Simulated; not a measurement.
# ZnO2: the cost of one run

Program: an electronic-structure code. Level of theory: DFT LDA, scalar-relativistic, plane waves, PAW. These are calculated values, not measurements.

33 further runs of the same task are left out: 33 set aside as unsound or not needed.

### Step 1. The starting structure

Symmetry: Pa-3, No. 205, cubic system. The conventional cell has a = 4.957 Å, b = 4.957 Å, c = 4.957 Å, α = 90.00°, β = 90.00°, γ = 90.00°. Around Zn (site symmetry -3) lie 6 O at 2.14 Å. O (site symmetry 3) has 1 O at 1.50 Å and 3 Zn at 2.14 Å as nearest neighbours.

Structure file:

```cif
data_structure
_symmetry_space_group_name_H-M 'P 1'
_symmetry_Int_Tables_number 1
_cell_length_a 4.9573
_cell_length_b 4.9573
_cell_length_c 4.9573
_cell_angle_alpha 90.000
_cell_angle_beta 90.000
_cell_angle_gamma 90.000
_cell_volume 121.83
loop_
_atom_site_label
_atom_site_type_symbol
_atom_site_fract_x
_atom_site_fract_y
_atom_site_fract_z
_atom_site_occupancy
Zn1 Zn 0.00000 0.50000 0.50000 1
Zn2 Zn 0.50000 0.50000 0.00000 1
Zn3 Zn 0.50000 0.00000 0.50000 1
Zn4 Zn 0.00000 0.00000 0.00000 1
O1 O 0.41258 0.08742 0.91258 1
O2 O 0.08742 0.91258 0.41258 1
O3 O 0.91258 0.41258 0.08742 1
O4 O 0.58742 0.58742 0.58742 1
O5 O 0.41258 0.41258 0.41258 1
O6 O 0.08742 0.58742 0.91258 1
O7 O 0.91258 0.08742 0.58742 1
O8 O 0.58742 0.91258 0.08742 1
```

Source of the structure: the Materials Project (structure only).

### Step 7. The grid

Atoms count from 1 in the order of the input.

One atom moved over a plane, all else fixed.

The axes are (1) shift of O5 along [1 0 0]: 9 values from −0.48 Å; (2) shift of O5 along [0 0 1]: 9 values from −0.48 Å.

Nothing else is relaxed (all other atoms fixed). Energies count from the relaxed crystal. Points are written as (first, second).

(The set-up runs are not shown.)

### Step 8. Point (0.48 Å, 0.48 Å)

input.yaml

```yaml
crystal:
  lattice:
    - [4.8031443982, 0.0, 0.0]
    - [0.0, 4.8031443982, 0.0]
    - [0.0, 0.0, 4.8031443982]
  atoms:
    - { symbol: Zn, position: [0.0, 0.5, 0.5] }
    - { symbol: Zn, position: [0.5, 0.5, 0.0] }
    - { symbol: Zn, position: [0.5, 0.0, 0.5] }
    - { symbol: Zn, position: [0.0, 0.0, 0.0] }
    - { symbol: O, position: [0.5123515993, 0.0875829353, 1.0123515993] }
    - { symbol: O, position: [0.0875829353, 0.9124170647, 0.4124170647] }
    - { symbol: O, position: [0.9124170647, 0.4124170647, 0.0875829353] }
    - { symbol: O, position: [0.5875829353, 0.5875829353, 0.5875829353] }
    - { symbol: O, position: [0.4124170647, 0.4124170647, 0.4124170647] }
    - { symbol: O, position: [0.0875829353, 0.5875829353, 0.9124170647] }
    - { symbol: O, position: [0.9124170647, 0.0875829353, 0.5875829353] }
    - { symbol: O, position: [0.5875829353, 0.9124170647, 0.0875829353] }
basis:
  ecutwfc: 420
kpoints:
  mp_grid: { grid: [6, 6, 6] }
hamiltonian:
  xc: lda
  pseudopotentials: { kind: paw, paw: { folder: soft_1 } }
scf:
  occupations: { method: gaussian, width: 0.05 }
output:
  forces: true
  stress: true
  eigenvalues: true
  write_density: true
  write_potential: true
  elf: true
  volumetric_format: npy
```

On the command line:

```
dft run input.yaml --threads 4 --pin off --max-ram 8192MiB --backend cpu --events-out ev --progress --plain --runs-dir out
```

What time and memory should one allow on 4 threads of Arm Neoverse V2, shared host?

About 30 s, with a peak of 0.78 GiB.
